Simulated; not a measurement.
**AlN (Fm-3m): dielectric-dependent hybrid calculation from a Python script**

Wanted for AlN (Fm-3m): a dielectric-dependent hybrid calculation.

A COD entry behind a cell of this session may itself be a prediction, so a difference from it is no test against experiment.

Program: the Python package of the program. The levels of theory stand in the script. These are calculated values, not measurements.

## (1) The system

The structure is cubic, space group Fm-3m (No. 225). The conventional cell has a = 3.938 Å, b = 3.938 Å, c = 3.938 Å, α = 90.00°, β = 90.00°, γ = 90.00°. Around Al (site symmetry m-3m) lie 6 N at 1.97 Å. Around N (site symmetry m-3m) lie 6 Al at 1.97 Å.

The script holds or builds the structure itself.

## (2) Script

aln_ddh.py reads:

```python
# -*- coding: utf-8 -*-
"""A hybrid whose exact exchange is one over the dielectric constant of AlN."""

import warnings

import dft
import numpy as np


def count_gap(report):
    # lowest empty less highest filled band, counting bands; zero where they overlap
    return max(report.get("gap_by_band_count_ev") or 0.0, 0.0)

warnings.simplefilter("ignore", dft.DeckWarning)

cell = (
    dft.Lattice.from_parameters(2.784587, 2.784587, 2.784587, alpha=60.0, beta=60.0, gamma=60.0)
    .atom("Al", (0.0, 0.0, 0.0))
    .atom("N", (0.5, 0.5, 0.5))
)

setup = cell.calculation().kpoints(6).occupations("fixed").band_table()
semilocal = setup.functional("pbe").run().report
hybrid = setup.functional(exchange="pbe", correlation="pbe", exact_fraction="inverse_dielectric").run().report
alpha = hybrid["hybrid"]["exact_exchange_fraction"]
print(f"fraction of exact exchange {alpha:.4f}, so eps_inf = {1 / alpha:.2f}")
print(f"gap by band count: {count_gap(semilocal):.3f} eV semilocal, {count_gap(hybrid):.3f} eV hybrid")
```

## (3) The input behind the calls

The package turns the script's settings into the engine's input (first run):

```yaml
crystal:
  lattice:
    a: 2.784587
    b: 2.784587
    c: 2.784587
    alpha: 60.0
    beta: 60.0
    gamma: 60.0
  atoms:
    - { symbol: Al, position: [0.0, 0.0, 0.0] }
    - { symbol: "N", position: [0.5, 0.5, 0.5] }
kpoints:
  mp_grid:
    grid: [6, 6, 6]
hamiltonian:
  xc: pbe
scf:
  occupations:
    method: fixed
output:
  eigenvalues: true
```

## (4) Running it

Command:

```sh
python aln_ddh.py
```

The program printed:

```text
fraction of exact exchange 0.2042, so eps_inf = 4.90
gap by band count: 5.141 eV semilocal, 6.793 eV hybrid
```

Run time: 11 s. Hardware: 1 thread of Arm Neoverse V1, shared host; peak memory 0.59 GiB.

## (5) Inputs of later runs

The engine's inputs for the other runs:

Run 2, against run 1:

```diff
@@ -16 +16,5 @@
-  xc: pbe
+  xc:
+    exchange: pbe
+    correlation: pbe
+    exx:
+      coeff: inverse_dielectric
```

## (6) The runs side by side

The 2 runs, in the order started:

| run | functional | hamiltonian.xc.exchange | hamiltonian.xc.correlation | energy (eV/atom) | gap on the mesh (eV) | SCF cycles | CPU time (s) |
| --- | --- | --- | --- | --- | --- | --- | --- |
| 1 | pbe | not set | not set | -461.8860 | 5.14 | 6 | 0.3 |
| 2 | not set | pbe | pbe | -462.2129 | 6.79 | 10 | 9.1 |

Totals hang on method, basis and potentials, so only like runs compare.

## (7) Results

| quantity | value |
| --- | --- |
| runs compared | 2 |
| gap on the mesh | 5.14 (pbe) to 6.79 eV (the functional composed in the script) |

In words: The fraction is 0.2042, one over a mean dielectric constant (a third of the trace) of 4.90. It opens the gap from 5.141 to 6.793 eV, by 1.65 eV. Notes:
- Energy and stress may still move on a finer k-point mesh.
- Levels are Kohn-Sham eigenvalues on this mesh.
- The gaps are those of a coarse mesh; the run finds the dielectric constant of the semilocal functional on meshes of its own.
